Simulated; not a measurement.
# FePt3 (Pm-3m): seeking the equilibrium cell, part 2 of 4

Aim: the volume at which the pressure of FePt3 (Pm-3m) vanishes.

The steps go on from the part before.

## 4. A new volume, run 3

The input, input.yaml:

```yaml
crystal:
  lattice:
    - [3.9150893086, 0.0, 0.0]
    - [0.0, 3.9150893086, 0.0]
    - [0.0, 0.0, 3.9150893086]
  atoms:
    - { symbol: Fe, position: [0.0, 0.0, 0.0], spin: 3.74 }
    - { symbol: Pt, position: [0.0, 0.5, 0.5] }
    - { symbol: Pt, position: [0.5, 0.0, 0.5] }
    - { symbol: Pt, position: [0.5, 0.5, 0.0] }
basis:
  ecutwfc: 420
  ecutrho_ratio: 4
kpoints:
  mp_grid: { grid: [6, 6, 6] }
hamiltonian:
  xc: pbe
scf:
  occupations: { method: gaussian, width: 0.05 }
output:
  forces: true
  stress: true
  eigenvalues: true
  populations: true
magnetization:
  spin_polarized: true
```

Launch:

```console
> dft run input.yaml --threads 4 --pin off --max-ram 10240MiB --backend cpu --events-out ev --progress --plain --runs-dir out
```

The program printed:

```text
Warning: RAYON_NUM_THREADS=4 ignored (pool sized by the plan → 4); use --threads N
[... 9 set-up lines as earlier in the session ...]
Crystal: 4 atoms, lattice volume = 60.010 Å³
Basis set: ecut = 420 eV, 1189 PW (Γ), exchange–correlation on 54×54×54 points (8 copies of the dense FFT grid, shifted against one another)
Bands: 45, of which v1, the nominal top of the filled ones, is band 35 counted from 1 (34 counted from 0)
[... 2 set-up lines as earlier in the session ...]
Magnetic group: BNS 221.92 (UNI 1594), of the structure as read, at distance tolerance 3.9e-5 Å
k-points: 20 of 216
[... 6 set-up lines as earlier in the session ...]
Starting moments: Σ|m| = 3.74 μB on 1 of 4 sites
[... 2 set-up lines as earlier in the session ...]
SCF iter   1: F=—  HF=-42051.212416 eV  |F-HF|=—  |Δ(HF+E_count)|=         —  Δρ=6.33e-2 (↑3.88e-2 ↓6.33e-2)  dr2=7.10e0  dr2_m=1.52e-1  M=3.916 μB ∫|m|=3.964 μB  β_m=0.30  ethr=3.10e-3  ⟨swp⟩=5.9  Hψ=6022  notcnv=0  defer=7
Mixer restart at iter 1: flushing history
preconditioner: auto → Kerker (q_TF=auto, 2.799 Å⁻¹)  [metal: Δε(μ)=0.027 eV  Ē_g=8.872 eV  σ=0.050 eV  W_gap=0.30  n_scr=26 (ndim 8)  ℏωp=29.5 eV  f_vac=0.000  D(μ)=6.50/eV (n_scr^D=80)]
spin=Collinear: Kerker preconditioning applied to the charge; magnetization (m = ρ↑ − ρ↓) channel mixes plain (no charge-response kernel on spin).
SCF iter   2: F=—  HF=-42050.646106 eV  |F-HF|=—  |Δ(HF+E_count)|=   5.66e-1  Δρ=4.03e-2 (↑2.29e-2 ↓4.03e-2)  dr2=2.58e0  dr2_m=6.63e-2  M=4.046 μB ∫|m|=4.110 μB  β_m=0.51  ethr=3.10e-3  ⟨swp⟩=2.0  Hψ=2458  notcnv=0  defer=131
SCF iter   3: F=—  HF=-42050.260293 eV  |F-HF|=—  |Δ(HF+E_count)|=   3.86e-1  Δρ=1.09e-2 (↑1.06e-2 ↓1.09e-2)  dr2=5.06e-2  dr2_m=4.13e-2  M=4.400 μB ∫|m|=4.495 μB  β_m=0.59  ethr=3.10e-3  ⟨swp⟩=2.0  Hψ=2793  notcnv=0  defer=128
SCF iter   4: F=—  HF=-42050.296353 eV  |F-HF|=—  |Δ(HF+E_count)|=         —  Δρ=8.68e-3 (↑7.42e-3 ↓8.68e-3)  dr2=1.52e-2  dr2_m=2.87e-2  M=4.604 μB ∫|m|=4.725 μB  β_m=0.59  ethr=7.23e-5  ⟨swp⟩=2.1  Hψ=3218  notcnv=0  defer=129
Mixer restart at iter 4: flushing history
SCF iter   5: F=—  HF=-42050.298067 eV  |F-HF|=—  |Δ(HF+E_count)|=   1.71e-3  Δρ=4.17e-3 (↑4.17e-3 ↓4.09e-3)  dr2=3.64e-3  dr2_m=7.74e-3  M=4.625 μB ∫|m|=4.761 μB  β_m=0.80  ethr=2.17e-5  ⟨swp⟩=2.0  Hψ=3096  notcnv=0  defer=129
SCF iter   6: F=—  HF=-42050.300923 eV  |F-HF|=—  |Δ(HF+E_count)|=   2.86e-3  Δρ=3.04e-3 (↑1.97e-3 ↓3.04e-3)  dr2=1.04e-2  dr2_m=5.27e-4  M=4.672 μB ∫|m|=4.823 μB  β_m=0.63  ethr=5.19e-6  ⟨swp⟩=2.0  Hψ=3353  notcnv=0  defer=129
SCF iter   7: F=—  HF=-42050.299974 eV  |F-HF|=—  |Δ(HF+E_count)|=   9.49e-4  Δρ=4.30e-4 (↑3.41e-4 ↓4.30e-4)  dr2=1.89e-4  dr2_m=4.71e-5  M=4.668 μB ∫|m|=4.822 μB  β_m=0.81  ethr=5.19e-6  ⟨swp⟩=2.0  Hψ=3349  notcnv=0  defer=129
SCF iter   8: F=—  HF=-42050.299991 eV  |F-HF|=—  |Δ(HF+E_count)|=   1.74e-5  Δρ=9.03e-5 (↑6.16e-5 ↓9.03e-5)  dr2=5.76e-6  dr2_m=5.72e-7  M=4.670 μB ∫|m|=4.826 μB  β_m=0.91  ethr=2.70e-7  ⟨swp⟩=2.0  Hψ=2524  notcnv=0  defer=129
SCF iter   9: F=—  HF=-42050.299996 eV  |F-HF|=—  |Δ(HF+E_count)|=   4.94e-6  Δρ=1.11e-4 (↑2.46e-5 ↓1.11e-4)  dr2=8.71e-6  dr2_m=1.27e-6  M=4.669 μB ∫|m|=4.825 μB  β_m=0.91  ethr=8.23e-9  ⟨swp⟩=2.1  Hψ=2755  notcnv=0  defer=129
SCF iter  10: F=—  HF=-42050.299997 eV  |F-HF|=—  |Δ(HF+E_count)|=   1.36e-6  Δρ=1.21e-5 (↑1.21e-5 ↓1.21e-5)  dr2=1.98e-7  dr2_m=4.18e-8  M=4.669 μB ∫|m|=4.825 μB  β_m=0.95  ethr=8.23e-9  ⟨swp⟩=2.2  Hψ=2801  notcnv=0  defer=129
SCF iter  11: F=—  HF=-42050.299997 eV  |F-HF|=—  |Δ(HF+E_count)|=   3.87e-8  Δρ=5.04e-6 (↑2.45e-6 ↓5.04e-6)  dr2=2.83e-8  dr2_m=2.26e-9  M=4.669 μB ∫|m|=4.826 μB  β_m=0.98  ethr=2.83e-10  ⟨swp⟩=2.1  Hψ=2725  notcnv=0  defer=129
SCF iter  12: F=-42050.299997 eV  HF=-42050.299997 eV  |F-HF|=2.32e-9  |Δ(HF+E_count)|=   1.22e-9  Δρ=1.54e-6 (↑9.40e-7 ↓1.54e-6)  dr2=3.65e-9  dr2_m=4.39e-10  M=4.669 μB ∫|m|=4.826 μB  ethr=4.04e-11  ⟨swp⟩=7.3  Hψ=6475  notcnv=0
SCF 1 converged in 12 iterations: F = -42050.299997 eV  dr2 = 3.65e-9
SCF converged after 12 iterations
Magnetization: 4.6692 μB (37.3346 up, 32.6654 down)
Absolute magnetization: 4.8261 μB (∫|ρ↑−ρ↓|, with the PAW one-centre terms)
Spin contamination: 0.0848 ħ² per cell (⟨S²⟩ above its minimum at these occupations)
Per-site moments (μB) at R_I (Å): [(3.371424402385009, 1.1419593071130798), (0.4476270029106121, 1.1419593071130798), (0.44762700291061214, 1.1419593071130798), (0.44762700291061125, 1.1419593071130798)]
Free energy (F): -42050.299997 eV
Harris-Foulkes:  -42050.299997 eV  (|F-HF|=2.32e-9)
Internal energy: -42050.295493 eV  (E = F + TS)
E sigma→0 (E₀):  -42050.297745 eV
Entropy (-TS):   -0.004504 eV (-1.126 meV/atom)
Fermi energy:    21.161539 eV
--- Per-component energies (eV) ---
  E_band       = -690.598345
  E_kinetic    = 2254.759042
  E_local      = -6766.901112  (includes V_loc(G=0)·N_el)
  E_nonlocal   = 822.800189
  E_hartree    = 2612.128778
  E_xc         = -901.653986
  E_vxc        = -1058.165653  (∫ρ·V_xc dr)
  E_paw        = -29730.365639  (= ΣΔE_a)
  E_vpaw       = -1167.350160  (= ΣTr[D̂ρ^β])
  E_aug_tail   = 0.001432  (compensation charges beyond the density's cutoff)
  E_ewald      = -10341.064197
  E_smearing   = -0.004504  (= −TS)
  E_closure    = 0.000000  (closes the sum)
  Σ components = -42050.299997   (vs F -42050.299997, Δ=0.00e0)
--- Forces (eV/Å), atoms counted from 1 ---
  atom   1  Fe     0.00000000     0.00000000     0.00000000
  atom   2  Pt     0.00000000    -0.00000000    -0.00000000
  atom   3  Pt     0.00000000    -0.00000000    -0.00000000
  atom   4  Pt     0.00000000    -0.00000000    -0.00000000
  max |Σ_I F_I| component: 2.10e-28 eV/Å
--- Stress (GPa, compression-positive) ---
       -0.049775      -0.000000       0.000000
        0.000000      -0.049775       0.000000
       -0.000000       0.000000      -0.049775
  P = ⅓ Tr σ = -0.0498 GPa (-0.498 kbar)
--- Band table (eV; the first three rows and the last of 40) ---
  k-point 0 ↑: bands = ["-77.4344", "-77.4004", "-77.4004", "-68.5900", "-34.6154", "-34.6154", "-34.6154", "-31.8380", "-31.8380", "-31.8380", "-31.6254", "-31.6254", "-31.6254", "-31.5168", "-31.5168", "-31.5168", "11.3622", "14.1426", "14.6725", "14.6725", "14.9134", "14.9134", "14.9134", "17.3758", "17.3758", "17.3758", "18.6544", "18.6544", "20.0578", "20.0578", "20.0578", "20.3057", "20.3057", "21.0831", "21.5427", "21.5427", "21.5427", "22.7453", "22.7453", "22.7453", "29.1659", "29.1659", "30.3377", "31.8164", "31.8164"]
  k-point 1 ↑: bands = ["-77.4324", "-77.4024", "-77.4004", "-68.5900", "-34.6151", "-34.6151", "-34.6150", "-31.8265", "-31.8265", "-31.8180", "-31.6288", "-31.6288", "-31.6262", "-31.5399", "-31.5256", "-31.5256", "11.7148", "14.3638", "14.7775", "14.9310", "15.0421", "15.1162", "15.1162", "17.1993", "17.5181", "17.5181", "18.4914", "18.6981", "19.3631", "19.3631", "19.9451", "20.0378", "20.2341", "20.6164", "20.6164", "20.7863", "21.2836", "21.5435", "24.2290", "24.2290", "29.0220", "29.0423", "31.6584", "31.8145", "31.8145"]
  k-point 2 ↑: bands = ["-77.4272", "-77.4076", "-77.4004", "-68.5900", "-34.6145", "-34.6145", "-34.6143", "-31.7996", "-31.7996", "-31.7625", "-31.6393", "-31.6393", "-31.6278", "-31.6016", "-31.5434", "-31.5434", "12.6884", "14.7299", "15.0683", "15.3913", "15.5711", "15.7121", "15.7121", "16.7531", "17.8759", "17.8759", "18.0516", "18.0516", "18.0955", "18.8144", "18.9209", "19.2987", "19.6427", "19.6427", "19.7816", "20.0030", "20.3238", "21.5452", "26.3943", "26.3943", "28.2801", "28.7169", "30.6134", "30.6134", "31.3888"]
  k-point 19 ↓: bands = ["-77.1466", "-77.1466", "-77.1466", "-64.7429", "-31.6375", "-31.4877", "-31.4877", "-31.4877", "-31.2245", "-31.2245", "-31.1905", "-31.1905", "-31.1905", "-30.8313", "-30.8313", "-30.8313", "14.5836", "14.6234", "14.6234", "14.6234", "17.5105", "17.5105", "17.5105", "18.3415", "18.3415", "18.3415", "19.0520", "19.0520", "20.5682", "20.5682", "20.5682", "20.8053", "21.4661", "21.4661", "21.4661", "21.9731", "21.9731", "21.9731", "22.2090", "22.2090", "26.6462", "26.6462", "26.6462", "28.4090", "35.9462"]
--- Löwdin populations: 4 sites ---
  site symbol       q [e]    m [muB]
     0     Fe     15.3904     3.3283
     1     Pt     17.9721     0.4732
     2     Pt     17.9721     0.4732
     3     Pt     17.9721     0.4732
  spilling = 0.009902 (of n_electrons = 70.000000)
```

Wall time 9.5 s (4 threads of AMD EPYC (Zen 3), shared host); peak memory 0.46 GiB.

Result: volume 15.003 Å³/atom, pressure -0.05 GPa, metallic, moments in the atoms' spheres Fe 3.37; Pt 0.45 μB.

## 5. Another level, run 4

Changes to input.yaml since step 4:

```diff
@@ -6,3 +6,3 @@
   atoms:
-    - { symbol: Fe, position: [0.0, 0.0, 0.0], spin: 3.74 }
+    - { symbol: Fe, position: [0.0, 0.0, 0.0], spin: 2.5 }
     - { symbol: Pt, position: [0.0, 0.5, 0.5] }
@@ -11,8 +11,8 @@
 basis:
-  ecutwfc: 420
+  ecutwfc: 500
   ecutrho_ratio: 4
 kpoints:
-  mp_grid: { grid: [6, 6, 6] }
+  mp_grid: { grid: [10, 10, 10] }
 hamiltonian:
-  xc: pbe
+  xc: r2scan
 scf:
```

Launch:

```console
> dft run input.yaml --threads 4 --pin off --max-ram 10240MiB --backend cpu --events-out ev --progress --plain --runs-dir out
```

The program printed:

```text
Warning: RAYON_NUM_THREADS=4 ignored (pool sized by the plan → 4); use --threads N
[... 2 set-up lines as earlier in the session ...]
Pseudopotential: Fe, paw, valence charge 16, recommended cutoff 500 eV (meta_gga), Fe.paw
Pseudopotential: Pt, paw, valence charge 18, recommended cutoff 500 eV (meta_gga), Pt.paw
Functional definition: r2SCAN
  parameter k0 = 0.174
  parameter k1 = 0.065
  parameter a1 = 4.9479
  exchange = r2scan_x(k0 = k0, k1 = k1, a1 = a1)
  correlation = r2scan_c
Crystal: 4 atoms, lattice volume = 60.010 Å³
Basis set: ecut = 500 eV, 1503 PW (Γ), exchange–correlation on 120×120×120 points (64 copies of the dense FFT grid, shifted against one another)
Bands: 44, of which v1, the nominal top of the filled ones, is band 35 counted from 1 (34 counted from 0)
[... 2 set-up lines as earlier in the session ...]
Magnetic group: BNS 221.92 (UNI 1594), of the structure as read, at distance tolerance 3.9e-5 Å
k-points: 56 of 1000
[... 3 set-up lines as earlier in the session ...]
PAW frozen core: Fe, regenerated for the run's functional (the file was generated under x = pbe(κ = 0.804, μ = 0.2195149727645171), c = pbe(β = 0.06672455060314922))
PAW frozen core: Pt, regenerated for the run's functional (the file was generated under x = pbe(κ = 0.804, μ = 0.2195149727645171), c = pbe(β = 0.06672455060314922))
PAW one-centre angular grid: Fe, 590 points (default); XC on 160 Gauss nodes
PAW one-centre angular grid: Pt, 590 points (default); XC on 160 Gauss nodes
[... 1 set-up line as earlier in the session ...]
Starting moments: Σ|m| = 2.5 μB on 1 of 4 sites
[... 1 set-up line as earlier in the session ...]
Functional: x = r2scan, c = r2scan; τ floored in thin density (d = 2e-4 eV/Å³)
SCF iter   1: F=—  HF=-42096.637077 eV  |F-HF|=—  |Δ(HF+E_count)|=         —  Δρ=6.12e-2 (↑5.44e-2 ↓6.12e-2)  dr2=4.85e0  dr2_τ=6.72e-2  dr2_m=9.28e-1  M=3.618 μB ∫|m|=3.679 μB  β_m=0.67  ethr=3.10e-3  ⟨swp⟩=5.8  Hψ=16194  notcnv=0  defer=3
Mixer restart at iter 1: flushing history
preconditioner: auto → Kerker (q_TF=auto, 2.799 Å⁻¹)  [metal: Δε(μ)=0.007 eV  Ē_g=8.475 eV  σ=0.050 eV  W_gap=0.08  n_scr=26 (ndim 8)  ℏωp=29.5 eV  f_vac=0.000  D(μ)=7.30/eV (n_scr^D=92)]
spin=Collinear: Kerker preconditioning applied to the charge; magnetization (m = ρ↑ − ρ↓) channel mixes plain (no charge-response kernel on spin).
SCF iter   2: F=—  HF=-42096.594017 eV  |F-HF|=—  |Δ(HF+E_count)|=   4.31e-2  Δρ=3.97e-2 (↑3.04e-2 ↓3.97e-2)  dr2=1.63e0  dr2_τ=2.74e-2  dr2_m=3.49e-1  M=4.004 μB ∫|m|=4.113 μB  β_m=1.00  ethr=3.10e-3  ⟨swp⟩=2.0  Hψ=6473  notcnv=0  defer=324  κ⁻¹=1.0e0(r=1)
SCF iter   3: F=—  HF=-42096.860601 eV  |F-HF|=—  |Δ(HF+E_count)|=   2.67e-1  Δρ=1.10e-2 (↑7.93e-3 ↓1.10e-2)  dr2=1.18e-1  dr2_τ=1.85e-3  dr2_m=2.33e-3  M=4.458 μB ∫|m|=4.700 μB  β_m=1.00  ethr=2.33e-3  ⟨swp⟩=2.3  Hψ=8341  notcnv=0  defer=323  κ⁻¹=4.2e-2(r=2)
SCF iter   4: F=—  HF=-42097.264917 eV  |F-HF|=—  |Δ(HF+E_count)|=         —  Δρ=1.55e-2 (↑7.69e-3 ↓1.55e-2)  dr2=8.71e-2  dr2_τ=2.67e-3  dr2_m=5.29e-2  M=4.834 μB ∫|m|=5.126 μB  β_m=1.00  ethr=1.69e-4  ⟨swp⟩=2.1  Hψ=9098  notcnv=0  defer=320
Mixer restart at iter 4: flushing history
SCF iter   5: F=—  HF=-42097.267230 eV  |F-HF|=—  |Δ(HF+E_count)|=   2.31e-3  Δρ=7.09e-3 (↑4.60e-3 ↓7.09e-3)  dr2=5.59e-2  dr2_τ=8.23e-4  dr2_m=3.49e-3  M=4.904 μB ∫|m|=5.226 μB  β_m=1.00  ethr=1.24e-4  ⟨swp⟩=2.0  Hψ=6494  notcnv=0  defer=322  κ⁻¹=1.0e0(r=1)
SCF iter   6: F=—  HF=-42097.345117 eV  |F-HF|=—  |Δ(HF+E_count)|=   7.79e-2  Δρ=3.86e-3 (↑3.28e-3 ↓3.86e-3)  dr2=2.91e-2  dr2_τ=2.63e-4  dr2_m=4.60e-4  M=4.920 μB ∫|m|=5.272 μB  β_m=1.00  ethr=7.98e-5  ⟨swp⟩=2.0  Hψ=9191  notcnv=0  defer=320  κ⁻¹=1.0e-1(r=2)
SCF iter   7: F=—  HF=-42097.397784 eV  |F-HF|=—  |Δ(HF+E_count)|=   5.27e-2  Δρ=2.34e-3 (↑2.06e-3 ↓2.34e-3)  dr2=1.21e-2  dr2_τ=1.54e-4  dr2_m=9.02e-4  M=4.884 μB ∫|m|=5.249 μB  β_m=1.00  ethr=4.16e-5  ⟨swp⟩=2.0  Hψ=9607  notcnv=0  defer=311  κ⁻¹=1.4e-2(r=3)
SCF iter   8: F=—  HF=-42097.396110 eV  |F-HF|=—  |Δ(HF+E_count)|=   1.67e-3  Δρ=1.99e-3 (↑1.70e-3 ↓1.99e-3)  dr2=2.51e-3  dr2_τ=1.45e-4  dr2_m=7.66e-4  M=4.741 μB ∫|m|=5.083 μB  β_m=1.00  ethr=1.73e-5  ⟨swp⟩=2.0  Hψ=9286  notcnv=0  defer=313  κ⁻¹=7.0e-3(r=4)
[... 2 lines left out ...]
SCF iter  11: F=—  HF=-42097.401242 eV  |F-HF|=—  |Δ(HF+E_count)|=   2.64e-3  Δρ=3.66e-4 (↑3.66e-4 ↓2.94e-4)  dr2=7.82e-5  dr2_τ=2.97e-6  dr2_m=1.37e-5  M=4.866 μB ∫|m|=5.219 μB  β_m=1.00  ethr=1.12e-6  ⟨swp⟩=2.0  Hψ=9324  notcnv=0  defer=330  κ⁻¹=1.3e-5(r=7)
SCF iter  12: F=—  HF=-42097.401045 eV  |F-HF|=—  |Δ(HF+E_count)|=   1.98e-4  Δρ=2.17e-4 (↑1.92e-4 ↓2.17e-4)  dr2=4.37e-5  dr2_τ=1.01e-6  dr2_m=2.06e-6  M=4.860 μB ∫|m|=5.213 μB  β_m=1.00  ethr=1.12e-7  ⟨swp⟩=2.4  Hψ=7437  notcnv=0  defer=330  κ⁻¹=1.3e-5(r=8)
SCF iter  13: F=—  HF=-42097.401083 eV  |F-HF|=—  |Δ(HF+E_count)|=   3.82e-5  Δρ=2.53e-4 (↑2.53e-4 ↓2.32e-4)  dr2=1.79e-5  dr2_τ=3.37e-6  dr2_m=2.74e-5  M=4.849 μB ∫|m|=5.201 μB  β_m=1.00  ethr=6.24e-8  ⟨swp⟩=2.3  Hψ=9207  notcnv=0  defer=330  κ⁻¹=3.2e-5(r=8)
SCF iter  14: F=—  HF=-42097.401176 eV  |F-HF|=—  |Δ(HF+E_count)|=   9.32e-5  Δρ=1.40e-4 (↑1.40e-4 ↓1.16e-4)  dr2=3.80e-6  dr2_τ=1.13e-6  dr2_m=7.80e-6  M=4.833 μB ∫|m|=5.183 μB  β_m=1.00  ethr=2.56e-8  ⟨swp⟩=2.0  Hψ=8844  notcnv=0  defer=330  κ⁻¹=3.0e-5(r=8)
SCF iter  15: F=—  HF=-42097.401175 eV  |F-HF|=—  |Δ(HF+E_count)|=   1.44e-6  Δρ=4.01e-5 (↑4.01e-5 ↓3.65e-5)  dr2=9.95e-7  dr2_τ=6.60e-8  dr2_m=4.03e-7  M=4.827 μB ∫|m|=5.175 μB  β_m=1.00  ethr=5.43e-9  ⟨swp⟩=2.0  Hψ=8853  notcnv=0  defer=330  κ⁻¹=2.2e-5(r=8)
SCF iter  16: F=—  HF=-42097.401179 eV  |F-HF|=—  |Δ(HF+E_count)|=   4.04e-6  Δρ=2.24e-5 (↑1.99e-5 ↓2.24e-5)  dr2=4.76e-7  dr2_τ=1.37e-8  dr2_m=5.64e-8  M=4.828 μB ∫|m|=5.176 μB  β_m=1.00  ethr=1.42e-9  ⟨swp⟩=2.0  Hψ=8600  notcnv=0  defer=330  κ⁻¹=1.2e-5(r=8)
SCF iter  17: F=—  HF=-42097.401182 eV  |F-HF|=—  |Δ(HF+E_count)|=   2.98e-6  Δρ=1.91e-5 (↑1.45e-5 ↓1.91e-5)  dr2=4.73e-7  dr2_τ=6.55e-9  dr2_m=4.31e-8  M=4.830 μB ∫|m|=5.178 μB  β_m=1.00  ethr=6.79e-10  ⟨swp⟩=2.0  Hψ=8857  notcnv=0  defer=330  κ⁻¹=7.3e-5(r=8)
SCF iter  18: F=—  HF=-42097.401182 eV  |F-HF|=—  |Δ(HF+E_count)|=   1.53e-7  Δρ=1.12e-5 (↑5.50e-6 ↓1.12e-5)  dr2=1.38e-7  dr2_τ=1.45e-9  dr2_m=6.73e-9  M=4.830 μB ∫|m|=5.179 μB  β_m=1.00  ethr=6.76e-10  ⟨swp⟩=2.1  Hψ=8363  notcnv=0  defer=330  κ⁻¹=3.7e-6(r=8)
SCF iter  19: F=—  HF=-42097.401182 eV  |F-HF|=—  |Δ(HF+E_count)|=   5.60e-8  Δρ=4.97e-6 (↑4.03e-6 ↓4.97e-6)  dr2=3.28e-8  dr2_τ=5.57e-10  dr2_m=7.51e-10  M=4.830 μB ∫|m|=5.179 μB  β_m=1.00  ethr=1.97e-10  ⟨swp⟩=2.0  Hψ=8095  notcnv=0  defer=330  κ⁻¹=3.7e-5(r=8)
SCF iter  20: F=-42097.401182 eV  HF=-42097.401182 eV  |F-HF|=2.96e-8  |Δ(HF+E_count)|=   2.78e-8  Δρ=7.47e-6 (↑4.22e-6 ↓7.47e-6)  dr2=6.75e-8  dr2_τ=7.24e-10  dr2_m=9.52e-9  M=4.830 μB ∫|m|=5.179 μB  ethr=4.69e-11  ⟨swp⟩=7.4  Hψ=20138  notcnv=0
SCF 1 converged in 20 iterations: F = -42097.401182 eV  dr2 = 6.75e-8
this state was not tested for a lower state beside it, because the mixer in use, unlike msr1, does not test its closes by its own steps (another_mixer; see scf.mixing.algorithm and scf.lower_state_search)
SCF converged after 20 iterations
Magnetization: 4.8305 μB (37.4152 up, 32.5848 down)
Absolute magnetization: 5.1797 μB (∫|ρ↑−ρ↓|, with the PAW one-centre terms)
Spin contamination: 0.1490 ħ² per cell (⟨S²⟩ above its minimum at these occupations)
Per-site moments (μB) at R_I (Å): [(3.594250402101313, 1.1419593071130798), (0.46166505102332445, 1.1419593071130798), (0.4616650510233237, 1.1419593071130798), (0.46166505102332295, 1.1419593071130798)]
Free energy (F): -42097.401182 eV
Harris-Foulkes:  -42097.401182 eV  (|F-HF|=2.96e-8)
Internal energy: -42097.397503 eV  (E = F + TS)
E sigma→0 (E₀):  -42097.399342 eV
Entropy (-TS):   -0.003679 eV (-0.920 meV/atom)
Fermi energy:    21.116052 eV
--- Per-component energies (eV) ---
  E_band       = -772.371279
  E_kinetic    = 2253.281498
  E_local      = -6778.137953  (includes V_loc(G=0)·N_el)
  E_nonlocal   = 832.214612
  E_hartree    = 2619.270243
  E_xc         = -862.135112
  E_vxc        = -1178.879528  (∫ρ·V_xc dr)
  E_paw        = -29819.843343  (= ΣΔE_a)
  E_vpaw       = -1216.306198  (= ΣTr[D̂ρ^β])
  E_aug_tail   = 0.000709  (compensation charges beyond the density's cutoff)
  E_vtau       = 76.922166  (kinetic-family band-sum trace: ∫τ·v_τ [+ j·A + Jᵃ·Aᵃ] dr)
  E_ewald      = -10341.064197
  E_core_change = -0.983958  (= ΣΔE_core)
  E_smearing   = -0.003679  (= −TS)
  E_closure    = -0.000000  (closes the sum)
  Σ components = -42097.401182   (vs F -42097.401182, Δ=0.00e0)
--- Forces (eV/Å), atoms counted from 1 ---
  atom   1  Fe    -0.00000000     0.00000000    -0.00000000
  atom   2  Pt     0.00000000    -0.00000000     0.00000000
  atom   3  Pt     0.00000000    -0.00000000     0.00000000
  atom   4  Pt     0.00000000    -0.00000000    -0.00000000
  max |Σ_I F_I| component: 1.13e-28 eV/Å
--- Stress (GPa, compression-positive) ---
       -4.584637       0.000000       0.000000
       -0.000000      -4.584637       0.000000
        0.000000       0.000000      -4.584637
  P = ⅓ Tr σ = -4.5846 GPa (-45.846 kbar)
--- Band table (eV; the first three rows and the last of 112) ---
  k-point 0 ↑: bands = ["-79.6826", "-79.6438", "-79.6438", "-73.2937", "-37.9541", "-37.9541", "-37.9541", "-33.5098", "-33.5098", "-33.5098", "-33.2824", "-33.2824", "-33.2824", "-33.1637", "-33.1637", "-33.1637", "10.9160", "13.7591", "14.0219", "14.0219", "14.3278", "14.3278", "14.3278", "16.5772", "16.5772", "16.5772", "17.6377", "17.6377", "19.3832", "19.3832", "19.3832", "19.9648", "19.9648", "20.8238", "21.3209", "21.3209", "21.3209", "22.7157", "22.7157", "22.7157", "29.3278", "29.3278", "30.5221", "32.1963"]
[... 3 lines left out ...]
--- Löwdin populations: 4 sites ---
  site symbol       q [e]    m [muB]
     0     Fe     15.2561     3.5127
     1     Pt     18.0157     0.4830
     2     Pt     18.0157     0.4830
     3     Pt     18.0157     0.4830
  spilling = 0.009955 (of n_electrons = 70.000000)
```

It took 54 s on 4 threads of AMD EPYC (Zen 3), shared host; peak memory 0.73 GiB.

Read off: volume 15.003 Å³/atom, pressure -4.58 GPa, a metal on this mesh, moments in the atoms' spheres Fe 3.59; Pt 0.46 μB.

(Continued in part 3 of 4.)
